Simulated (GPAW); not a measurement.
# Cr3SnN (Pm-3m) in GPAW: settings compared, part 2 of 2

GPAW 26.7.0. Earlier steps stand in the parts before.

## 3. Single point, PBEsol, collinear spin, ferromagnetic start

run.py

```python
from ase import Atoms
from ase.dft.bandgap import bandgap
from ase.io import write
from ase.units import GPa
from gpaw import GPAW, PW, setup_paths

setup_paths.insert(0, '.')

atoms = Atoms(['Sn', 'Cr', 'Cr', 'Cr', 'N'],
              cell=[[3.936886, 0.0, 0.0],
                    [0.0, 3.936886, 0.0],
                    [0.0, 0.0, 3.936886]],
              scaled_positions=[[0.0, 0.0, 0.0],
                                [0.5, 0.5, 0.0],
                                [0.0, 0.5, 0.5],
                                [0.5, 0.0, 0.5],
                                [0.5, 0.5, 0.5]],
              pbc=True)
atoms.set_initial_magnetic_moments([0.0, 4.0, 4.0, 4.0, 0.0])

calc = GPAW(mode=PW(600),
            xc='PBEsol',
            kpts={'size': (6, 6, 6), 'gamma': True},
            occupations={'name': 'fermi-dirac', 'width': 0.05},
            nbands=37,
            maxiter=120,
            txt='gpaw.txt')
atoms.calc = calc
energy = atoms.get_potential_energy()
forces = atoms.get_forces()
stress = atoms.get_stress()
calc.write('gs.gpw')
write('result.traj', atoms)
print(f'Energy: {energy:.6f} eV')
print('Forces (eV/A):')
print(forces.round(4))
print('Stress (GPa):', (stress / GPa).round(3))
print('Moments:', calc.get_magnetic_moments().round(3))
print('Fermi level:', round(calc.get_fermi_level(), 4), 'eV')
print(f'Gap: {bandgap(calc)[0]:.4f} eV, direct: {bandgap(calc, direct=True)[0]:.4f} eV')
```

Potentials or basis: PAW data sets generated in the run's folder for this functional, pw.

Run with:

```bash
gpaw-setup -f PBEsol Cr N Sn
OMP_NUM_THREADS=1 python run.py
```

gpaw.txt:

```text
__  _  _
 | _ |_)|_||  |
 |__||  | ||/\| - 26.7.0

Input parameters:
  mode=PW(ecut=600.0),
  kpts=MonkhorstPack(size=(6, 6, 6), gamma=True),
  maxiter=120,
  nbands=37,
  occupations=Occupations(name='fermi-dirac', width=0.05),
  xc=XC(name='PBEsol')

Diagonalizing LCAO Hamiltonian
Converting LCAO to pw mode
   .---------.
  /|         |
 * |         |
 |Cr   N     |
 | |  Cr     |
 | .---------.
 |/    Cr   /
 Sn--------*

Atoms  # Å, Bohr magnetons
|   | symbol |        x |        y |        z |    initial magnetic moments |
|---|--------|----------|----------|----------|-----------------------------|
| 0 |     Sn | 0.000000 | 0.000000 | 0.000000 | ( 0.0000,  0.0000,  0.0000) |
| 1 |     Cr | 1.968443 | 1.968443 | 0.000000 | ( 0.0000,  0.0000,  4.0000) |
| 2 |     Cr | 0.000000 | 1.968443 | 1.968443 | ( 0.0000,  0.0000,  4.0000) |
| 3 |     Cr | 1.968443 | 0.000000 | 1.968443 | ( 0.0000,  0.0000,  4.0000) |
| 4 |      N | 1.968443 | 1.968443 | 1.968443 | ( 0.0000,  0.0000,  0.0000) |

Unit cell  # Å
| periodic |        x |        y |        z |  lengths |    angles |
|----------|----------|----------|----------|----------|-----------|
|      yes | 3.936886 | 0.000000 | 0.000000 | 3.936886 | 90.000000 |
|      yes | 0.000000 | 3.936886 | 0.000000 | 3.936886 | 90.000000 |
|      yes | 0.000000 | 0.000000 | 3.936886 | 3.936886 | 90.000000 |

Number of symmetries: 48
Symmetry operations  # r_c * U_cc + t_c -> r_c
|    | kind |            matrix            |
|----|------|------------------------------|
|  0 |  E   |  1, 0, 0,  0, 1, 0,  0, 0, 1 |
|  1 |  σ   |  1, 0, 0,  0, 1, 0,  0, 0,-1 |
|  2 |  σ   |  1, 0, 0,  0, 0, 1,  0, 1, 0 |
|  3 |  C4  |  1, 0, 0,  0, 0, 1,  0,-1, 0 |
|  4 |  C4  |  1, 0, 0,  0, 0,-1,  0, 1, 0 |
|  5 |  σ   |  1, 0, 0,  0, 0,-1,  0,-1, 0 |
|  6 |  σ   |  1, 0, 0,  0,-1, 0,  0, 0, 1 |
|  7 |  C2  |  1, 0, 0,  0,-1, 0,  0, 0,-1 |
|  8 |  σ   |  0, 1, 0,  1, 0, 0,  0, 0, 1 |
|  9 |  C2  |  0, 1, 0,  1, 0, 0,  0, 0,-1 |
| 10 |  C3  |  0, 1, 0,  0, 0, 1,  1, 0, 0 |
| 11 |  S6  |  0, 1, 0,  0, 0, 1, -1, 0, 0 |
| 12 |  S6  |  0, 1, 0,  0, 0,-1,  1, 0, 0 |
| 13 |  C3  |  0, 1, 0,  0, 0,-1, -1, 0, 0 |
| 14 |  C4  |  0, 1, 0, -1, 0, 0,  0, 0, 1 |
| 15 |  S4  |  0, 1, 0, -1, 0, 0,  0, 0,-1 |
| 16 |  C3  |  0, 0, 1,  1, 0, 0,  0, 1, 0 |
| 17 |  S6  |  0, 0, 1,  1, 0, 0,  0,-1, 0 |
| 18 |  σ   |  0, 0, 1,  0, 1, 0,  1, 0, 0 |
| 19 |  C4  |  0, 0, 1,  0, 1, 0, -1, 0, 0 |
| 20 |  C2  |  0, 0, 1,  0,-1, 0,  1, 0, 0 |
| 21 |  S4  |  0, 0, 1,  0,-1, 0, -1, 0, 0 |
| 22 |  S6  |  0, 0, 1, -1, 0, 0,  0, 1, 0 |
| 23 |  C3  |  0, 0, 1, -1, 0, 0,  0,-1, 0 |
| 24 |  S6  |  0, 0,-1,  1, 0, 0,  0, 1, 0 |
| 25 |  C3  |  0, 0,-1,  1, 0, 0,  0,-1, 0 |
| 26 |  C4  |  0, 0,-1,  0, 1, 0,  1, 0, 0 |
| 27 |  σ   |  0, 0,-1,  0, 1, 0, -1, 0, 0 |
| 28 |  S4  |  0, 0,-1,  0,-1, 0,  1, 0, 0 |
| 29 |  C2  |  0, 0,-1,  0,-1, 0, -1, 0, 0 |
| 30 |  C3  |  0, 0,-1, -1, 0, 0,  0, 1, 0 |
| 31 |  S6  |  0, 0,-1, -1, 0, 0,  0,-1, 0 |
| 32 |  C4  |  0,-1, 0,  1, 0, 0,  0, 0, 1 |
| 33 |  S4  |  0,-1, 0,  1, 0, 0,  0, 0,-1 |
| 34 |  S6  |  0,-1, 0,  0, 0, 1,  1, 0, 0 |
| 35 |  C3  |  0,-1, 0,  0, 0, 1, -1, 0, 0 |
| 36 |  C3  |  0,-1, 0,  0, 0,-1,  1, 0, 0 |
| 37 |  S6  |  0,-1, 0,  0, 0,-1, -1, 0, 0 |
| 38 |  σ   |  0,-1, 0, -1, 0, 0,  0, 0, 1 |
| 39 |  C2  |  0,-1, 0, -1, 0, 0,  0, 0,-1 |
| 40 |  σ   | -1, 0, 0,  0, 1, 0,  0, 0, 1 |
| 41 |  C2  | -1, 0, 0,  0, 1, 0,  0, 0,-1 |
| 42 |  C2  | -1, 0, 0,  0, 0, 1,  0, 1, 0 |
| 43 |  S4  | -1, 0, 0,  0, 0, 1,  0,-1, 0 |
| 44 |  S4  | -1, 0, 0,  0, 0,-1,  0, 1, 0 |
| 45 |  C2  | -1, 0, 0,  0, 0,-1,  0,-1, 0 |
| 46 |  C2  | -1, 0, 0,  0,-1, 0,  0, 0, 1 |
| 47 |  i   | -1, 0, 0,  0,-1, 0,  0, 0,-1 |

BZ-sampling:
  Number of BZ points: 216
  Number of IBZ points: 20

  Monkhorst-Pack size: [6, 6, 6]
  Monkhorst-Pack shift: [0.08333333333333333, 0.08333333333333333, 0.08333333333333333]

K-points  # in reciprocal-cell coordinates
|     |                                coordinates |     weight |
[... 98 lines left out ...]
    cutoffs:
      filter: 1.11  # [Å]
      core: 0.96  # [Å]
    projectors
    | kind |    occ | energy [eV] | rcut [Å] |
    |------|--------|-------------|----------|
    |   2s |  2.000 |     -18.455 |    0.603 |
    |   2p |  3.000 |      -7.035 |    0.529 |
    |    s |        |       8.756 |    0.603 |
    |    p |        |      20.177 |    0.529 |
    |    d |        |       0.000 |    0.577 |

    Using partial waves for N as LCAO basis

Reference energy: -255071.245769  # eV

eigensolver:
  PPCG
  Converge bands: occupied
  niter=2

density mixing:
  MSR1-Mixer
  Pratt-step length: 0.05
  Maximum mixing coefficient: 0.75
  Old densities: 10
  SVD Regularization: 0.005
  Good broyden scale: 1.0
  Trust region scale: 1.0
  Backstep threshold: 4.0
  History deletion threshold: 6.0
  Fourier metric: weight=20.0, sigma=0.015

occupation numbers:
  Fermi-Dirac:
    width: 0.0500  # eV

poisson solver:
  ecut: 4800.0  # eV

xc functional:
  name: PBEsol with 2 nearest neighbor stencil

convergence criteria:
- Maximum [total energy] change in last 3 cyles: 0.0005 eV / valence electron
- Maximum integral of absolute [dens]ity change: 0.0001 electrons / valence electron
- Maximum integral of absolute [eigenst]ate change: 4e-08 eV^2 / valence electron
maximum number of iterations: 120

SCF iterations
|iter     | |      energy | eigst |  dens |  magmom |
|---------|-|-------------|-------|-------|---------|
|iter:   1| |  -44.433479 | +0.21 |       | +11.9807|
|iter:   2| |  -43.866664 | -1.67 | -0.74 | +11.7944|
|iter:   3| |  -43.278535 | -1.13 | -0.78 |  +9.3880|
|iter:   4| |  -43.753267 | -1.99 | -1.02 |  +7.7660|
|iter:   5| |  -44.002854 | -1.73 | -1.07 |  +6.4318|
|iter:   6| |  -44.082728 | -2.24 | -1.27 |  +4.1227|
|iter:   7| |  -44.096554 | -2.70 | -1.53 |  +4.9428|
|iter:   8| |  -44.135721 | -2.77 | -1.65 |  +3.8853|
|iter:   9| |  -44.163823 | -3.02 | -1.85 |  +3.1756|
|iter:  10| |  -44.177917 | -3.01 | -1.97 |  +2.4382|
|iter:  11| |  -44.189068 | -3.72 | -2.17 |  +2.4499|
|iter:  12| |  -44.191337c| -3.97 | -2.54 |  +2.2063|
|iter:  13| |  -44.192432c| -4.62 | -2.71 |  +2.1844|
|iter:  14| |  -44.192482c| -5.39 | -3.33 |  +2.1404|
|iter:  15| |  -44.192465c| -6.20 | -3.61 |  +2.1507|
|iter:  16| |  -44.192465c| -7.28 | -4.16c|  +2.1510|
|iter:  17| |  -44.192459c| -7.86c| -4.46c|  +2.1503|

Converged in 17 steps
Energy contributions relative to reference atoms: (reference = -255071.245769)

Energy contributions:
  Kinetic:         -31.712301
  Coulomb:          17.340992
  Zero:              0.614332
  External:          0.000000
  Xc:              -30.405989
  Entropy:          -0.058986
  Spinorbit:         0.000000
  ----------------------------
  Free energy:     -44.221952
  Extrapolated:    -44.192459

dipole moment: (-22.905854, -22.905854, -22.905854)  # |e|*Ang

Total magnetic moment: (0.000000, 0.000000, 2.150350)

Local magnetic moments
|        x |        y |         z |
|----------|----------|-----------|
| 0.000000 | 0.000000 | -0.043515 |  # Sn   0
| 0.000000 | 0.000000 |  0.696284 |  # Cr   1
| 0.000000 | 0.000000 |  0.696284 |  # Cr   2
| 0.000000 | 0.000000 |  0.696284 |  # Cr   3
| 0.000000 | 0.000000 | -0.030812 |  # N    4

Fermi level: 11.036
Eigenvalues  # (at kpt = [0.000, 0.000, 0.000])
| band index |      eig [eV] | occ [0-1] |      eig [eV] | occ [0-1] |
|------------|---------------|-----------|---------------|-----------|
|          0 |       -10.225 |     1.000 |       -10.237 |     1.000 |
|        ... |               |           |               |           |
|          9 |         6.383 |     1.000 |         6.376 |     1.000 |
|         10 |         8.264 |     1.000 |         8.687 |     1.000 |
|         11 |         8.264 |     1.000 |         8.687 |     1.000 |
|         12 |         8.264 |     1.000 |         8.753 |     1.000 |
|         13 |         8.308 |     1.000 |         8.753 |     1.000 |
|         14 |         8.308 |     1.000 |         8.753 |     1.000 |
|         15 |        10.700 |     0.999 |        11.633 |     0.000 |
|         16 |        10.700 |     0.999 |        11.633 |     0.000 |
|         17 |        10.700 |     0.999 |        11.633 |     0.000 |
|         18 |        11.192 |     0.043 |        11.852 |     0.000 |
|         19 |        11.192 |     0.043 |        11.852 |     0.000 |
|         20 |        12.013 |     0.000 |        12.034 |     0.000 |
|         21 |        12.013 |     0.000 |        12.034 |     0.000 |
|         22 |        12.013 |     0.000 |        12.034 |     0.000 |
|         23 |        12.303 |     0.000 |        12.897 |     0.000 |
|        ... |               |           |               |           |
|         36 |        22.625 |     0.000 |        23.369 |     0.000 |

No gap
No difference between direct/indirect transitions

Forces  # eV/Ang
|        x |        y |        z |
|----------|----------|----------|
|  0.00000 |  0.00000 |  0.00000 |  # Sn   0
|  0.00000 |  0.00000 | -0.00000 |  # Cr   1
| -0.00000 |  0.00000 |  0.00000 |  # Cr   2
|  0.00000 | -0.00000 |  0.00000 |  # Cr   3
| -0.00000 | -0.00000 |  0.00000 |  # N    4

Stress tensor  # eV/Ang^3
|         x |         y |        z |
|-----------|-----------|----------|
|  0.061545 | -0.000000 | 0.000000 |
| -0.000000 |  0.061545 | 0.000000 |
|  0.000000 |  0.000000 | 0.061545 |

# Writing to gs.gpw (mode='')
```

Results:

* Free energy: -44.2220 eV
* Pressure: -9.9 GPa
* Band gap on the k mesh: none (metal or under the smearing width)
* Net moment: 2.15 μB per cell
* Site moments: Sn -0.04; Cr +0.70; N -0.03 μB

Caveat: the cutoff is short for stress and forces, so pressures can be off by a GPa or more; the moment fell far below its start of 4 μB, so a state of higher moment may lie lower in energy; only a ferromagnetic start was run, and an antiferromagnetic order may lie lower in energy.
